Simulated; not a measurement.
# Al: a line through a two-coordinate scan

How does the energy of Al (P6_3/mmc, No. 194; 4 atoms in the cell) vary with c/a of the conventional cell, at volume per atom = 17.116 Å³?

Method: DFT PBE+D3(BJ), scalar-relativistic, plane waves, PAW.

41 further runs of the same task are left out: 41 set aside as unsound or not needed. Runs told in other sessions of the task aren't counted.

### 1 The system as given

It takes space group P6_3/mmc (No. 194, hexagonal). The conventional cell has a = 2.814 Å, b = 2.814 Å, c = 9.241 Å, α = 90.00°, β = 90.00°, γ = 120.00°. Al (site symmetry -3m) has 12 Al at 2.81 to 2.82 Å in its first shell of neighbours. Al (site symmetry -6m2) is surrounded by 12 Al at 2.81 to 2.82 Å.

As a file:

```
CELL_PARAMETERS angstrom
2.81442 0.00000 0.00000
-1.40721 2.43736 0.00000
0.00000 0.00000 9.24105
ATOMIC_POSITIONS crystal
Al 0.00000 0.00000 0.00000
Al 0.33333 0.66667 0.25000
Al 0.00000 0.00000 0.50000
Al 0.66667 0.33333 0.75000
```

It goes back to an entry of the Materials Project, which need not be the stable form.

This cell was relaxed beforehand with the same method: volume 15.85 Å³/atom, gap on the mesh none (metal).

### 2 Plan of the line

The energy is mapped over volume and the cell's shape.

The axes are (1) volume per atom: 9 values from 14.580 to 17.116 Å³; (2) c/a of the conventional cell: 9 values from 3.030 to 3.558.

Nothing else is relaxed (symmetry fixes all fractional coordinates). Energies count from the relaxed crystal. Points are written as (first, second).

### 3 Point (17.116 Å³, 3.030)

input.yaml

```yaml
crystal:
  lattice:
    - [2.965781258, 0.0, 0.0]
    - [-1.482890629, 2.5684419115, 0.0]
    - [0.0, 0.0, 8.9878001024]
  atoms:
    - { symbol: Al, position: [0.0, 0.0, 0.0] }
    - { symbol: Al, position: [0.3333333333, 0.6666666667, 0.25] }
    - { symbol: Al, position: [0.0, 0.0, 0.5] }
    - { symbol: Al, position: [0.6666666667, 0.3333333333, 0.75] }
basis:
  ecutwfc: 420
kpoints:
  mp_grid: { grid: [18, 18, 6] }
hamiltonian:
  xc: pbe
  pseudopotentials: { kind: paw, paw: { folder: soft_1 } }
  dispersion: d3bj
scf:
  occupations: { method: gaussian, width: 0.15 }
output:
  forces: true
  stress: true
  eigenvalues: true
  write_density: true
  write_potential: true
  elf: true
  volumetric_format: npy
```

The run is started by

```
> dft run input.yaml --threads 2 --pin off --max-ram 4096MiB --backend cpu --events-out ev --progress --plain --runs-dir out
```

The log of the run (excerpt; [...] marks lines left out):

```text
Warning: RAYON_NUM_THREADS=2 ignored (pool sized by the plan → 2); use --threads N
[...]
Pseudopotentials: kind: paw
Pseudopotential: Al, paw, valence charge 3, recommended cutoff 420 eV (normal), <dir>
Functional definition: PBE
[...]
Crystal: 4 atoms, lattice volume = 68.464 Å³
Basis set: ecut = 420 eV, 1303 PW (Γ), exchange–correlation on 40×40×128 points (8 copies of the dense FFT grid, shifted against one another)
Bands: 10, of which v1, the nominal top of the filled ones, is band 6 counted from 1 (5 counted from 0)
Symmetry: 24 space group operations
Space group: P63/mmc (ITA 194), of the structure as read, at distance tolerance 4.1e-5 Å
k-points: 148 of 1944
[...]
SCF iter   1: F=—  HF=-2151.325329 eV  |F-HF|=—  |Δ(HF+E_count)|=         —  Δρ=2.17e-2  dr2=3.52e-1  ethr=3.10e-3  ⟨swp⟩=6.4  Hψ=25652  notcnv=0  defer=5
[...]
SCF iter   6: F=-2151.198513 eV  HF=-2151.198513 eV  |F-HF|=3.91e-9  |Δ(HF+E_count)|=   9.74e-7  Δρ=4.92e-6  dr2=1.01e-8  ethr=8.33e-10  ⟨swp⟩=9.3  Hψ=13718  notcnv=0
[...]
SCF converged after 6 iterations
Free energy (F): -2151.198513 eV
[...]
E sigma→0 (E₀):  -2151.189737 eV
Entropy (-TS):   -0.017551 eV (-4.388 meV/atom)
Fermi energy:    7.564732 eV
[...]
--- Forces (eV/Å), atoms counted from 1 ---
  atom   1  Al     0.00000000     0.00000000    -0.00000000
  atom   2  Al     0.00000000     0.00000000     0.00000000
  atom   3  Al     0.00000000     0.00000000     0.00000000
  atom   4  Al     0.00000000    -0.00000000     0.00000000
[...]
--- Stress (GPa, compression-positive) ---
       -6.300488       0.000000       0.000000
        0.000000      -6.300488       0.000000
        0.000000       0.000000      -2.321836
  P = ⅓ Tr σ = -4.9743 GPa (-49.743 kbar)
--- Band table (eV; the first three rows and the last of 148) ---
  k-point 0: bands = ["-3.3212", "-1.5027", "-1.5005", "3.5373", "4.1502", "12.3209", "12.3498", "16.7666", "16.7666", "17.0956", "17.0956", "18.3051", "18.3051", "18.4139"]
[...]
```

Wall time 6 s (2 threads of Arm Neoverse V1, shared host); peak memory 0.41 GiB.

Density in a lattice plane of the grid's cell (edges 2.97 and 8.99 Å, at 0.000 of the third edge), which holds Al.

Ten even steps from ' ' (0.05 e/Å³) to '@' (0.22 e/Å³):
```
::++%%%%##%%%%++
@@@@@@##**##@@@@
%%%%%%######%%%%
####%%%%%%%%%%##
####%%%%%%%%%%##
####%%%%%%%%%%##
%%%%%%######%%%%
@@@@@@##**##@@@@
::++%%%%##%%%%++
  ..##%%##%%##..
::++%%%%##%%%%++
@@@@@@##**##@@@@
%%%%%%######%%%%
####%%%%%%%%%%##
####%%%%%%%%%%##
####%%%%%%%%%%##
%%%%%%######%%%%
@@@@@@##**##@@@@
::++%%%%##%%%%++
  ..##%%##%%##..
```
Columns run along the first of these edges and rows up along the second, over one cell in 8 and 20 even steps from the bottom left corner. Atoms in the plane (fractional): Al at (0.00, 0.00), Al at (0.00, 0.50).

ELF in the same plane.

Ten even steps from ' ' (0.06) to '@' (0.97):
```
  ..==++==++==..
++****++==++****
++++++++++++++++
==++++++++++++++
==++++++==++++==
==++++++++++++++
++++++++++++++++
******++==++****
  ..==++==++==..
##  --++++++--  
  ..==++==++==..
******++==++****
++++++++++++++++
==++++++++++++++
====++++==++++++
==++++++++++++++
++++++++++++++++
++****++==++****
  ..==++==++==..
@@  --++++++--  
```
Columns run along the first of these edges and rows up along the second, over one cell in 8 and 20 even steps from the bottom left corner. Atoms in the plane (fractional): Al at (0.00, 0.00), Al at (0.00, 0.50).

Both are smooth fields of the valence electrons: close to the nuclei they are not physical.

Maxima of ELF outside the ion cores: 0.68 on the Al–Al line, 1.1 Å from Al; 0.58 in the shell around Al, 1.0 Å from Al.

That is 36.5 meV/atom from the zero.

### 4 Grid point (17.116 Å³, 3.092)

Changes to input.yaml since step 3:

```diff
@@ -2,5 +2,5 @@
   lattice:
-    - [2.965781258, 0.0, 0.0]
-    - [-1.482890629, 2.5684419115, 0.0]
-    - [0.0, 0.0, 8.9878001024]
+    - [2.9460180228, 0.0, 0.0]
+    - [-1.4730090114, 2.5513264477, 0.0]
+    - [0.0, 0.0, 9.1087931247]
   atoms:
@@ -24,5 +24 @@
   eigenvalues: true
-  write_density: true
-  write_potential: true
-  elf: true
-  volumetric_format: npy
```

The run is started by

```
> dft run input.yaml --threads 2 --pin off --max-ram 4096MiB --backend cpu --events-out ev --progress --plain --runs-dir out
```

The log of the run (excerpt; [...] marks lines left out):

```text
Warning: RAYON_NUM_THREADS=2 ignored (pool sized by the plan → 2); use --threads N
[...]
[... 3 set-up lines as earlier in the session ...]
[...]
Crystal: 4 atoms, lattice volume = 68.464 Å³
Basis set: ecut = 420 eV, 1303 PW (Γ), exchange–correlation on 40×40×128 points (8 copies of the dense FFT grid, shifted against one another)
Bands: 10, of which v1, the nominal top of the filled ones, is band 6 counted from 1 (5 counted from 0)
[... 2 set-up lines as earlier in the session ...]
k-points: 148 of 1944
[...]
SCF iter   1: F=—  HF=-2151.344613 eV  |F-HF|=—  |Δ(HF+E_count)|=         —  Δρ=2.16e-2  dr2=3.52e-1  ethr=3.10e-3  ⟨swp⟩=6.5  Hψ=25844  notcnv=0  defer=4
[...]
SCF iter   6: F=-2151.217852 eV  HF=-2151.217852 eV  |F-HF|=4.12e-9  |Δ(HF+E_count)|=   1.09e-6  Δρ=5.19e-6  dr2=1.13e-8  ethr=8.33e-10  ⟨swp⟩=6.7  Hψ=11023  notcnv=0
[...]
SCF converged after 6 iterations
Free energy (F): -2151.217852 eV
[...]
E sigma→0 (E₀):  -2151.208843 eV
Entropy (-TS):   -0.018018 eV (-4.504 meV/atom)
Fermi energy:    7.561281 eV
[...]
--- Forces (eV/Å), atoms counted from 1 ---
  atom   1  Al     0.00000000    -0.00000000     0.00000000
  atom   2  Al     0.00000000     0.00000000     0.00000000
  atom   3  Al     0.00000000     0.00000000    -0.00000000
  atom   4  Al     0.00000000    -0.00000000    -0.00000000
[...]
--- Stress (GPa, compression-positive) ---
       -6.185732       0.000000       0.000000
        0.000000      -6.185732       0.000000
        0.000000       0.000000      -3.312343
  P = ⅓ Tr σ = -5.2279 GPa (-52.279 kbar)
--- Band table (eV; the first three rows and the last of 148) ---
  k-point 0: bands = ["-3.3193", "-1.5484", "-1.5457", "3.4168", "3.8990", "11.9332", "11.9556", "17.0700", "17.0700", "17.3720", "17.3721", "18.5230", "18.5230", "18.6876"]
[...]
```

It took 4.9 s on 2 threads of Arm Neoverse V1, shared host; peak memory 0.4 GiB.

On the map this point reads 31.7 meV/atom.

### 5 Grid point (17.116 Å³, 3.218)

Changes to input.yaml since step 4:

```diff
@@ -2,5 +2,5 @@
   lattice:
-    - [2.9460180228, 0.0, 0.0]
-    - [-1.4730090114, 2.5513264477, 0.0]
-    - [0.0, 0.0, 9.1087931247]
+    - [2.9069331023, 0.0, 0.0]
+    - [-1.4534665512, 2.5174779137, 0.0]
+    - [0.0, 0.0, 9.3553828032]
   atoms:
```

The run is started by

```
> dft run input.yaml --threads 2 --pin off --max-ram 4096MiB --backend cpu --events-out ev --progress --plain --runs-dir out
```

The log of the run (excerpt; [...] marks lines left out):

```text
Warning: RAYON_NUM_THREADS=2 ignored (pool sized by the plan → 2); use --threads N
[...]
[... 3 set-up lines as earlier in the session ...]
[...]
Crystal: 4 atoms, lattice volume = 68.464 Å³
Basis set: ecut = 420 eV, 1339 PW (Γ), exchange–correlation on 40×40×128 points (8 copies of the dense FFT grid, shifted against one another)
Bands: 10, of which v1, the nominal top of the filled ones, is band 6 counted from 1 (5 counted from 0)
[... 2 set-up lines as earlier in the session ...]
k-points: 148 of 1944
[...]
SCF iter   1: F=—  HF=-2151.370865 eV  |F-HF|=—  |Δ(HF+E_count)|=         —  Δρ=2.15e-2  dr2=3.51e-1  ethr=3.10e-3  ⟨swp⟩=6.6  Hψ=26014  notcnv=0  defer=10
[...]
SCF iter   6: F=-2151.244293 eV  HF=-2151.244293 eV  |F-HF|=3.34e-9  |Δ(HF+E_count)|=   5.94e-7  Δρ=4.84e-6  dr2=1.02e-8  ethr=8.33e-10  ⟨swp⟩=6.7  Hψ=10506  notcnv=0
[...]
SCF converged after 6 iterations
Free energy (F): -2151.244293 eV
[...]
E sigma→0 (E₀):  -2151.235326 eV
Entropy (-TS):   -0.017933 eV (-4.483 meV/atom)
Fermi energy:    7.554535 eV
[...]
--- Forces (eV/Å), atoms counted from 1 ---
  atom   1  Al    -0.00000000     0.00000000    -0.00000000
  atom   2  Al     0.00000000     0.00000000     0.00000000
  atom   3  Al    -0.00000000    -0.00000000     0.00000000
  atom   4  Al    -0.00000000    -0.00000000     0.00000000
[...]
--- Stress (GPa, compression-positive) ---
       -6.108352       0.000000       0.000000
        0.000000      -6.108352       0.000000
        0.000000       0.000000      -4.432641
  P = ⅓ Tr σ = -5.5498 GPa (-55.498 kbar)
--- Band table (eV; the first three rows and the last of 148) ---
  k-point 0: bands = ["-3.3170", "-1.6389", "-1.6338", "3.1939", "3.4052", "11.1803", "11.1939", "17.6823", "17.6823", "17.9269", "17.9269", "18.9666", "18.9666", "19.1805"]
[...]
```

It took 4.6 s on 2 threads of Arm Neoverse V1, shared host; peak memory 0.4 GiB.

Energy on the map's scale: 25.1 meV/atom.

### 6 Grid point (17.116 Å³, 3.283)

Changes to input.yaml since step 5:

```diff
@@ -2,5 +2,5 @@
   lattice:
-    - [2.9069331023, 0.0, 0.0]
-    - [-1.4534665512, 2.5174779137, 0.0]
-    - [0.0, 0.0, 9.3553828032]
+    - [2.8875747639, 0.0, 0.0]
+    - [-1.443787382, 2.5007131009, 0.0]
+    - [0.0, 0.0, 9.4812404831]
   atoms:
```

The run is started by

```
> dft run input.yaml --threads 2 --pin off --max-ram 4096MiB --backend cpu --events-out ev --progress --plain --runs-dir out
```

The log of the run (excerpt; [...] marks lines left out):

```text
[...]
SCF converged after 6 iterations
Free energy (F): -2151.249753 eV
[...]
E sigma→0 (E₀):  -2151.240828 eV
Entropy (-TS):   -0.017850 eV (-4.462 meV/atom)
Fermi energy:    7.553025 eV
[...]
--- Forces (eV/Å), atoms counted from 1 ---
  atom   1  Al    -0.00000000     0.00000000     0.00000000
  atom   2  Al    -0.00000000    -0.00000000     0.00000000
  atom   3  Al    -0.00000000     0.00000000     0.00000000
  atom   4  Al    -0.00000000     0.00000000     0.00000000
[...]
--- Stress (GPa, compression-positive) ---
       -5.636951       0.000000       0.000000
        0.000000      -5.636951       0.000000
        0.000000       0.000000      -5.424272
  P = ⅓ Tr σ = -5.5661 GPa (-55.661 kbar)
--- Band table (eV; the first three rows and the last of 148) ---
  k-point 0: bands = ["-3.3167", "-1.6833", "-1.6776", "3.0914", "3.1620", "10.8152", "10.8261", "17.9909", "17.9909", "18.2048", "18.2048", "19.1917", "19.1917", "19.3840"]
[...]
```

It took 4.6 s on 2 threads of Arm Neoverse V1, shared host; peak memory 0.4 GiB.

On the map this point reads 23.7 meV/atom.

### 7 A further run, with the input changed

Changes to input.yaml since step 6:

```diff
@@ -13,3 +13,3 @@
 kpoints:
-  mp_grid: { grid: [18, 18, 6] }
+  mp_grid: { grid: [1, 1, 1] }
 hamiltonian:
@@ -20,5 +20,6 @@
   occupations: { method: gaussian, width: 0.15 }
+  max_iter: 80
 output:
   forces: true
+  eigenvalues: true
   stress: true
-  eigenvalues: true
```

The run is started by

```
> dft run input.yaml --threads 2 --pin off --max-ram 4096MiB --backend cpu --events-out ev --progress --plain --runs-dir out
```

The log of the run (excerpt; [...] marks lines left out):

```text
Warning: RAYON_NUM_THREADS=2 ignored (pool sized by the plan → 2); use --threads N
[...]
[... 3 set-up lines as earlier in the session ...]
[...]
Crystal: 4 atoms, lattice volume = 68.464 Å³
Basis set: ecut = 420 eV, 1351 PW (Γ), exchange–correlation on 40×40×128 points (8 copies of the dense FFT grid, shifted against one another)
Bands: 10, of which v1, the nominal top of the filled ones, is band 6 counted from 1 (5 counted from 0)
[... 2 set-up lines as earlier in the session ...]
k-points: 1
[...]
SCF iter   1: F=—  HF=-2169.567585 eV  |F-HF|=—  |Δ(HF+E_count)|=         —  Δρ=1.88e-2  dr2=2.56e-1  ethr=3.10e-3  ⟨swp⟩=12.0  Hψ=96  notcnv=0
[...]
SCF iter   6: F=-2169.500606 eV  HF=-2169.500606 eV  |F-HF|=1.19e-8  |Δ(HF+E_count)|=   1.94e-7  Δρ=1.22e-5  dr2=9.43e-8  ethr=8.33e-10  ⟨swp⟩=5.0  Hψ=65  notcnv=0
[...]
SCF converged after 6 iterations
Free energy (F): -2169.500606 eV
[...]
E sigma→0 (E₀):  -2169.416166 eV
Entropy (-TS):   -0.168879 eV (-42.220 meV/atom)
Fermi energy:    10.796391 eV
[...]
--- Forces (eV/Å), atoms counted from 1 ---
  atom   1  Al     0.00000000    -0.00000000     0.00000000
  atom   2  Al     0.00000000    -0.00000000     0.00000000
  atom   3  Al     0.00000000     0.00000000     0.00000000
  atom   4  Al    -0.00000000     0.00000000     0.00000000
[...]
--- Stress (GPa, compression-positive) ---
     -122.681504      -0.000000       0.000000
       -0.000000    -122.681504       0.000000
        0.000000       0.000000     153.753641
  P = ⅓ Tr σ = -30.5365 GPa (-305.365 kbar)
--- Band table (eV) ---
  k-point 0: bands = ["-3.3421", "-1.7068", "-1.7045", "3.0609", "3.1432", "10.7893", "10.8035", "17.9581", "17.9581", "18.1719"]
```

Run time: 0.25 s. Hardware: 2 threads of Arm Neoverse V1, shared host; peak memory 0.24 GiB.

[end of part 1 of 2]
